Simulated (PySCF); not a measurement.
# CF3C(O)NH2: geometry, NMR shifts, spin-spin couplings and electronic excitations

What NMR shifts, spin-spin couplings and electronic excitations should CF3C(O)NH2 (`NC(=O)C(F)(F)F`) show?

The runs use PySCF 2.14.0, with density-fitted response routines of our own; the level of theory stands in each step. All values are computed, except where a source is named. Atoms count from 0, in the outputs and in this text.

## Step 1: Starting geometry

9 atoms, charge 0, multiplicity 1; geometry from: GFN2-xTB.

Bonds of the start (Å): N0–C1 1.34, C1–O2 1.20, C1–C3 1.56, C3–F4 1.32, C3–F5 1.34, C3–F6 1.35, N0–H7 1.01, N0–H8 1.01.

## Step 2: Geometry optimisation at PBE0-D3(BJ)/def2-SVP

The job: settings as JSON, then the geometry in Å.

```
{"job": {"xc": "PBE0", "basis": "def2-SVP", "d3": "d3bj", "grid": 1, "kind": "geom"}, "charge": 0, "multiplicity": 1}
N      1.264327    -0.452000    -0.166749
C      0.419469     0.580344    -0.030386
O      0.707383     1.743810    -0.011605
C     -1.053018     0.086647     0.121973
F     -1.933988     1.075168     0.097066
F     -1.213280    -0.582390     1.277637
F     -1.377728    -0.777999    -0.858114
H      2.248056    -0.259233    -0.270172
H      0.952340    -1.408353    -0.184829
```

**Question.** This job is followed by: GIAO PBE0/pcSseg-1 NMR shielding, non-relativistic, gas phase; B3LYP/pcJ-1 indirect spin-spin coupling, non-relativistic, gas phase; TDDFT CAM-B3LYP/def2-SVPD, vertical, gas phase, core orbitals frozen in the response; GIAO mPW1PW91/pcSseg-2 NMR shielding, non-relativistic, gas phase. What will the session give for the following? point group; rotational constants (main isotopes); ¹³C shifts against TMS (PBE0/pcSseg-1); ¹H shifts against TMS (PBE0/pcSseg-1); ¹⁵N shifts against NH3 (PBE0/pcSseg-1); ¹⁷O shifts against H2O (PBE0/pcSseg-1); ¹⁹F shifts against CFCl3 (PBE0/pcSseg-1, means over atoms taken as alike); largest coupling of the table (B3LYP/pcJ-1); lowest singlet (CAM-B3LYP/def2-SVPD); brightest single state of those computed; lowest triplet; vertical ionisation energy (ΔSCF); range of the shift of C1.

As calculated:

| quantity | value |
| --- | --- |
| point group | C1 |
| rotational constants (main isotopes) | 3.81, 2.52, 2.06 GHz |
| ¹³C shifts against TMS (PBE0/pcSseg-1) | 160.1, 120.2 ppm |
| ¹H shifts against TMS (PBE0/pcSseg-1) | 5.71, 4.57 ppm |
| ¹⁵N shifts against NH3 (PBE0/pcSseg-1) | 112.1 ppm |
| ¹⁷O shifts against H2O (PBE0/pcSseg-1) | 408.3 ppm |
| ¹⁹F shifts against CFCl3 (PBE0/pcSseg-1, means over atoms taken as alike) | -90.7 ppm |
| measured, and computed on the same scale | F4 δ -76.8, -90.7 ppm |
| largest coupling of the table (B3LYP/pcJ-1) | ¹J(C,F) C3–F4, -359.7 Hz |
| lowest singlet (CAM-B3LYP/def2-SVPD) | 5.54 eV (224 nm), f = 0.000 |
| brightest single state of those computed | state 2, 7.46 eV, f = 0.147 |
| lowest triplet | 5.03 eV |
| vertical ionisation energy (ΔSCF) | 11.06 eV |
| range of the shift of C1 | 160.1 to 166.4 ppm |

Relaxing lowered the energy by 0.053 eV in 14 steps; the close pair that moved most is C3–F5, from 1.345 to 1.328 Å. No frequency check was run at this level, so the end point may be a saddle. The most deshielded carbon is C1 (amide carbonyl carbon), at 160.1 ppm: it is a carbonyl in resonance with an O or N lone pair, the region of acids, esters and amides. At PBE0/pcSseg-1: Shielding is most anisotropic at O2 (span 696 ppm, paramagnetic term -472 ppm). The one measured ¹⁹F shift is missed by -13.9 ppm (computed less measured, unscaled). Vibration, temperature and solvent are missing from the calculation, and it holds one conformer, so part of the miss against the measured shifts is not the functional's. In the run at B3LYP/pcJ-1, the largest coupling of the table is C3–F4 (mean over like pairs), -359.7 Hz, of which the Fermi-contact term gives -332.8 Hz. Density functionals describe couplings to fluorine poorly, F–F couplings above all, so those rows are rough. The lowest singlet, at 5.54 eV, is HOMO→LUMO 0.98 and is dark; of the 10 states computed, the strongest absorption comes from state 2 at 7.46 eV. The lowest triplet lies 0.51 eV below the lowest singlet (triplets in Tamm-Dancoff, singlets in full TDDFT). ΔSCF puts the ionisation energy at 11.06 eV, 1.03 eV above −ε(HOMO). In ppm, C1 moves most: its shift spreads over 6.2 ppm, from 160.1 (PBE0/pcSseg-1) to 166.4 (mPW1PW91/pcSseg-2).

**Sources of the measured values.**

From G. Saielli, R. Bini, A. Bagno, Computational 19F NMR. 2. Organic compounds, RSC Adv. 2014, ESI (exp. from Berger-Braun-Kalinowski 1994 and Everett 1995): ¹⁹F shift of F4, F5, F6 against CFCl3 (phase not stated) -76.8 ppm.

Wall-clock times with 9 atoms in the input: PBE0/pcSseg-1 NMR shielding, 10 s; mPW1PW91/pcSseg-2 NMR shielding, 28 s; B3LYP/pcJ-1 indirect spin-spin coupling, 31 s; PBE0-D3(BJ)/def2-SVP geometry optimisation, 44 s; TDDFT CAM-B3LYP/def2-SVPD, 56 s. They ran on one thread (processor not recorded). The times give a sense of scale, and aren't a controlled comparison.
